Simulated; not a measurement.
# As₂H (quartet): from Hartree-Fock to the top rungs at distance As1–As2 = 3.082 Å, cc-pVDZ, part 2 of 2

Gaussian basis; cc-pVDZ, core rule «outside noble gas», up to 28 orbitals frozen. The steps go on from the part before.

## (7) CCSDT(Q) on ROHF

Contents of in.yaml:

```yaml
crystal:
  periodic: [false, false, false]
  atoms:
    - {symbol: As, position_ang: [0.000000, -0.528880, 0.999911]}
    - {symbol: As, position_ang: [0.000000, -0.469709, -2.081521]}
    - {symbol: H, position_ang: [0.000000, 0.998590, 1.081611]}
basis:
  gaussian: {orbitals: cc-pVDZ}
magnetization: {spin_polarized: false, initial_magnetization: 3}
correlation: {method: ccsdt_q, electrons: outside_noble_gas}
```

On the command line:

```console
$ dft run in.yaml --threads 1 --pin off --events-out ev --progress --plain --max-ram 2393MiB
```

Output, shortened:

```text
Functional definition: HF
  name "HF"
  cite "Fock, Z. Phys. 61, 126 (1930) doi:10.1007/BF01340294"
  parent pbe
[...]
1146 factors; integrals over basis functions are off by at most 1.9e-7 eV
[...]
mean field -121604.04832346 eV, -4468.8663497026 hartree, gradient 2.7e-6 eV, S^2 3.750000; 8 other end points of the search recorded, 0 dependent functions left out
[...]
determinant -121604.04832346 eV, -4468.8663497026 hartree, with singles and doubles -121609.62323171 eV, -4469.0712238021 hartree
determinant -121602.49767269 eV, -4468.8093643380 hartree, with singles and doubles -121607.59810358 eV, -4468.9968017160 hartree
determinant -121602.23580068 eV, -4468.7997407193 hartree, with singles and doubles -121608.06951176 eV, -4469.0141256472 hartree
determinant -121601.87470602 eV, -4468.7864707353 hartree, with singles and doubles -121607.05098451 eV, -4468.9766954609 hartree
[...]
determinant -121604.00822905 eV, -4468.8648762603 hartree, with singles and doubles -121609.62189893 eV, -4469.0711748234 hartree
determinant -121604.00822905 eV, -4468.8648762603 hartree, with singles and doubles -121609.62744017 eV, -4469.0713784601 hartree
determinant -121604.04832346 eV, -4468.8663497026 hartree, with singles and doubles -121609.62878230 eV, -4469.0714277827 hartree
unrestricted determinant -121604.66884030 eV, -4468.8891532762 hartree, S^2 4.3620
28 core orbitals not correlated: weight in the atoms' cores, before any rotation towards them, 1.000 or more for the frozen orbitals, at most 0.000 for the correlated occupied ones
reference -121604.04832346 eV, -4468.8663497026 hartree; 7, 4 occupied and 24, 27 virtual orbitals, 1146 factors
second order -4.36377371 eV of doubles, -0.12790146 eV of singles
cycle   1  -5.20460627 eV  change   -7.1e-1 eV  update   9.2e-2
[...]
cycle  26  -5.90645513 eV  change    2.0e-7 eV  update   6.2e-7
perturbative correction -0.02365569 eV, -0.0008693307 hartree
Total energy: -121609.97843428 eV, -4469.0842772559 hartree
```

It took 2 min on 1 thread of AMD EPYC, shared host; peak memory 0.34 GiB.

From the report: correlation -5.9301 eV; T1 0.029; largest double amplitude 0.23.

## (8) CASSCF and MRCISD+Q, 5 electrons in 5 orbitals

in.yaml: that of step 7 with these lines changed.

```diff
@@ -9,2 +9,2 @@
 magnetization: {spin_polarized: false, initial_magnetization: 3}
-correlation: {method: ccsdt_q, electrons: outside_noble_gas}
+correlation: {method: fic_mrcisd_q, electrons: outside_noble_gas, active_space: {window: {electrons: 5, orbitals: 5}}}
```

The command is unchanged.

Output, shortened:

```text
Functional definition: HF
  name "HF"
  cite "Fock, Z. Phys. 61, 126 (1930) doi:10.1007/BF01340294"
  parent pbe
[...]
704 factors; integrals over basis functions are off by at most 1.3e-3 eV
[...]
mean field -121604.04827300 eV, -4468.8663478482 hartree, gradient 2.9e-6 eV, S^2 3.750000; 3 other end points of the search recorded, 0 dependent functions left out
reference -121604.04827300 eV, -4468.8663478482 hartree; 35, 32 occupied and 24, 27 virtual orbitals, 704 factors
state -121605.08575140 eV, -4468.9044744763 hartree
contracted CI cycle   1: correlation 0.00000000 eV, 0.0000000000 hartree, residual 1.46e1 eV
contracted CI cycle   2: correlation -4.36783588 eV, -0.1605150078 hartree, residual 1.88e0 eV
contracted CI cycle   3: correlation -4.44658602 eV, -0.1634090221 hartree, residual 3.78e-1 eV
contracted CI cycle   4: correlation -4.45004040 eV, -0.1635359683 hartree, residual 1.01e-1 eV
contracted CI cycle   5: correlation -4.45028201 eV, -0.1635448474 hartree, residual 2.62e-2 eV
contracted CI cycle   6: correlation -4.45030020 eV, -0.1635455158 hartree, residual 8.39e-3 eV
contracted CI cycle   7: correlation -4.45030194 eV, -0.1635455799 hartree, residual 2.57e-3 eV
contracted CI cycle   8: correlation -4.45030212 eV, -0.1635455866 hartree, residual 9.19e-4 eV
state -121605.08575140 eV, -4468.9044744763 hartree; corrected -121609.99300816 eV, -4469.0848128359 hartree
Total energy: -121609.99300816 eV, -4469.0848128359 hartree
```

It took 16 s on 1 thread of AMD EPYC, shared host.

From the report: 13 determinants; active occupations 1.72, 1.02, 1.00, 0.98, 0.28.

## (9) CASSCF and NEVPT2, 5 electrons in 5 orbitals

in.yaml: that of step 8 with these lines changed.

```diff
@@ -9,2 +9,2 @@
 magnetization: {spin_polarized: false, initial_magnetization: 3}
-correlation: {method: fic_mrcisd_q, electrons: outside_noble_gas, active_space: {window: {electrons: 5, orbitals: 5}}}
+correlation: {method: sc_nevpt2, electrons: outside_noble_gas, active_space: {window: {electrons: 5, orbitals: 5}}}
```

Same command.

Output:

```text
Functional definition: HF
  name "HF"
  cite "Fock, Z. Phys. 61, 126 (1930) doi:10.1007/BF01340294"
  parent pbe
  exchange = exact_x
  correlation = 0
704 factors; integrals over basis functions are off by at most 1.3e-3 eV
mean field evaluation 1: about -121603.6221 eV, gradient 6.9e0 eV
mean field evaluation 2: about -121603.6231 eV, gradient 6.8e0 eV
mean field evaluation 4: about -121604.0435 eV, gradient 8.2e-1 eV
mean field evaluation 8: about -121604.0483 eV, gradient 8.2e-5 eV
mean field evaluation 16: about -121603.1519 eV, gradient 4.3e0 eV
mean field evaluation 32: about -121603.2581 eV, gradient 4.6e0 eV
mean field -121604.04827300 eV, -4468.8663478482 hartree, gradient 2.9e-6 eV, S^2 3.750000; 3 other end points of the search recorded, 0 dependent functions left out
reference -121604.04827300 eV, -4468.8663478482 hartree; 35, 32 occupied and 24, 27 virtual orbitals, 704 factors
state -121605.08575140 eV, -4468.9044744763 hartree
state -121605.08575140 eV, -4468.9044744763 hartree; corrected -121609.04445959 eV, -4469.0499543192 hartree
Total energy: -121609.04445959 eV, -4469.0499543192 hartree
```

Wall time 14 s (1 thread of AMD EPYC, shared host).

From the report: 13 determinants; active occupations 1.72, 1.02, 1.00, 0.98, 0.28.

## (10) CASSCF and MRCISD+Q, 11 electrons in 9 orbitals

in.yaml: that of step 9 with these lines changed.

```diff
@@ -9,2 +9,2 @@
 magnetization: {spin_polarized: false, initial_magnetization: 3}
-correlation: {method: sc_nevpt2, electrons: outside_noble_gas, active_space: {window: {electrons: 5, orbitals: 5}}}
+correlation: {method: fic_mrcisd_q, electrons: outside_noble_gas, active_space: {window: {electrons: 11, orbitals: 9}, shells: [{species: As, l: s, shell: 4}, {species: As, l: p, shell: 4}, {species: H, l: s, shell: 1}]}}
```

The command is unchanged.

Output, shortened:

```text
Functional definition: HF
  name "HF"
  cite "Fock, Z. Phys. 61, 126 (1930) doi:10.1007/BF01340294"
  parent pbe
[...]
1146 factors; integrals over basis functions are off by at most 1.9e-7 eV
[...]
mean field -121604.04832346 eV, -4468.8663497026 hartree, gradient 2.7e-6 eV, S^2 3.750000; 3 other end points of the search recorded, 0 dependent functions left out
reference -121604.04832346 eV, -4468.8663497026 hartree; 35, 32 occupied and 24, 27 virtual orbitals, 1146 factors
state -121605.69301829 eV, -4468.9267911230 hartree
contracted CI cycle   1: correlation 0.00000000 eV, 0.0000000000 hartree, residual 1.38e1 eV
contracted CI cycle   2: correlation -3.84973430 eV, -0.1414751262 hartree, residual 2.33e0 eV
contracted CI cycle   3: correlation -3.95289638 eV, -0.1452662626 hartree, residual 3.99e-1 eV
contracted CI cycle   4: correlation -3.95600654 eV, -0.1453805590 hartree, residual 8.34e-2 eV
contracted CI cycle   5: correlation -3.95613774 eV, -0.1453853806 hartree, residual 2.04e-2 eV
contracted CI cycle   6: correlation -3.95614522 eV, -0.1453856554 hartree, residual 4.43e-3 eV
contracted CI cycle   7: correlation -3.95614555 eV, -0.1453856675 hartree, residual 1.02e-3 eV
contracted CI cycle   8: correlation -3.95614557 eV, -0.1453856681 hartree, residual 2.23e-4 eV
state -121605.69301829 eV, -4468.9267911230 hartree; corrected -121610.00013325 eV, -4469.0850746783 hartree
Total energy: -121610.00013325 eV, -4469.0850746783 hartree
Checks for a lower state left out: starts, orbital_swaps
```

Wall time 27 s (1 thread of AMD EPYC, shared host); peak memory 0.37 GiB.

From the report: 2,212 determinants; active occupations 2.00, 1.99, 1.97, 1.73, 1.02, 1.00, 0.98, 0.28, 0.04.

## (11) CASSCF and NEVPT2, 11 electrons in 9 orbitals

Contents of in.yaml:

```yaml
crystal:
  periodic: [false, false, false]
  atoms:
    - {symbol: As, position_ang: [0.000000, -0.528880, 0.999911]}
    - {symbol: As, position_ang: [0.000000, -0.469709, -2.081521]}
    - {symbol: H, position_ang: [0.000000, 0.998590, 1.081611]}
basis:
  gaussian: {orbitals: cc-pVDZ}
magnetization: {spin_polarized: false, initial_magnetization: 3}
correlation: {method: sc_nevpt2, electrons: outside_noble_gas, active_space: {window: {electrons: 11, orbitals: 9}, shells: [{species: As, l: s, shell: 4}, {species: As, l: p, shell: 4}, {species: H, l: s, shell: 1}]}}
```

Launched as before.

Output:

```text
Functional definition: HF
  name "HF"
  cite "Fock, Z. Phys. 61, 126 (1930) doi:10.1007/BF01340294"
  parent pbe
  exchange = exact_x
  correlation = 0
1146 factors; integrals over basis functions are off by at most 1.9e-7 eV
mean field evaluation 1: about -121603.6051 eV, gradient 6.8e0 eV
mean field evaluation 2: about -121603.6228 eV, gradient 6.9e0 eV
mean field evaluation 4: about -121604.0435 eV, gradient 8.2e-1 eV
mean field evaluation 8: about -121604.0483 eV, gradient 6.2e-4 eV
mean field evaluation 16: about -121603.1522 eV, gradient 4.3e0 eV
mean field evaluation 32: about -121603.1522 eV, gradient 4.3e0 eV
mean field -121604.04832346 eV, -4468.8663497026 hartree, gradient 2.7e-6 eV, S^2 3.750000; 3 other end points of the search recorded, 0 dependent functions left out
reference -121604.04832346 eV, -4468.8663497026 hartree; 35, 32 occupied and 24, 27 virtual orbitals, 1146 factors
state -121605.69301829 eV, -4468.9267911230 hartree
state -121605.69301829 eV, -4468.9267911230 hartree; corrected -121609.03723046 eV, -4469.0496886534 hartree
Total energy: -121609.03723046 eV, -4469.0496886534 hartree
Checks for a lower state left out: starts, orbital_swaps
```

Run time: 22 s. Hardware: 1 thread of AMD EPYC, shared host.

From the report: 2,212 determinants; active occupations 2.00, 1.99, 1.97, 1.73, 1.02, 1.00, 0.98, 0.28, 0.04.

## (12) How many determinants matter

Natural occupations of the CASSCF valence state about the gap (report; correlated orbitals 2 to 9): 1.994, 1.968, 1.727, 1.023, 1.001, 0.977, 0.277, 0.035. The count of effectively unpaired electrons, Σ n²(2 − n)², is 3.46; a single determinant of this spin has 3.

## (13) The ladder

No level here is safe as a reference; RCCSDT(Q) serves as a yardstick only. Rows without a time come out of other runs: HF, MP2 and CCSD of CCSD(T), CCSDT of CCSDT(Q), CASSCF and MRCISD of the multireference runs.

Differences are taken before rounding.

| method | energy from the lowest RHF (kJ/mol) | from RCCSDT(Q) (kJ/mol) | time |
| --- | --- | --- | --- |
| RHF | 0.0 | +572.2 |  |
| UHF | -59.9 | +512.3 |  |
| RMP2 | -433.4 | +138.8 |  |
| UMP2 | -422.6 | +149.5 |  |
| CISD | -491.6 | +80.5 | 15 s |
| RCCSD | -538.4 | +33.7 |  |
| UCCSD | -538.8 | +33.3 |  |
| RCCSD(T) | -561.8 | +10.3 | 64 s |
| UCCSD(T) | -557.9 | +14.2 | 93 s |
| BCCD(T) | -561.2 | +11.0 | 61 s |
| RCCSDT | -569.9 | +2.3 |  |
| RCCSDT(Q) | -572.2 | 0 | 2 min |
| CASSCF pair | -100.1 | +472.1 |  |
| NEVPT2 pair | -482.1 | +90.1 | 14 s |
| MRCISD pair | -529.5 | +42.7 |  |
| MRCISD+Q pair | -573.6 | -1.4 | 16 s |
| CASSCF valence | -158.7 | +413.5 |  |
| NEVPT2 valence | -481.4 | +90.8 | 22 s |
| MRCISD valence | -540.4 | +31.8 |  |
| MRCISD+Q valence | -574.3 | -2.1 | 27 s |

Among the levels timed on like hardware and quicker than the yardstick, those that no quicker one beats, quickest first: NEVPT2 pair (14 s, +90.1 kJ/mol); CISD (15 s, +80.5 kJ/mol); MRCISD+Q pair (16 s, -1.4 kJ/mol).

## (14) Summary of results

This closing draws on all 2 parts.

| quantity | value |
| --- | --- |
| RCCSDT(Q) below the RHF energy | -5.9302 eV |
| RMP2 from RCCSDT(Q) | +138.8 kJ/mol |
| UMP2 from RCCSDT(Q) | +149.5 kJ/mol |
| RCCSD from RCCSDT(Q) | +33.7 kJ/mol |
| RCCSD(T) from RCCSDT(Q) | +10.3 kJ/mol |
| UCCSD(T) from RCCSDT(Q) | +14.2 kJ/mol |
| NEVPT2 pair from RCCSDT(Q) | +90.1 kJ/mol |
| MRCISD+Q pair from RCCSDT(Q) | -1.4 kJ/mol |
| NEVPT2 valence from RCCSDT(Q) | +90.8 kJ/mol |
| T1 diagnostic | 0.030 |
| effectively unpaired electrons | 3.46 |

In words: RCCSD(T) lands +10.3 kJ/mol from the yardstick (1.8 % of the correlation energy). CCSD(T) misses by +10.3 kJ/mol on the restricted determinant and by +14.2 kJ/mol on the unrestricted one; the two need not hold the same state or core. The occupations show some static correlation. Warnings: spin contamination.
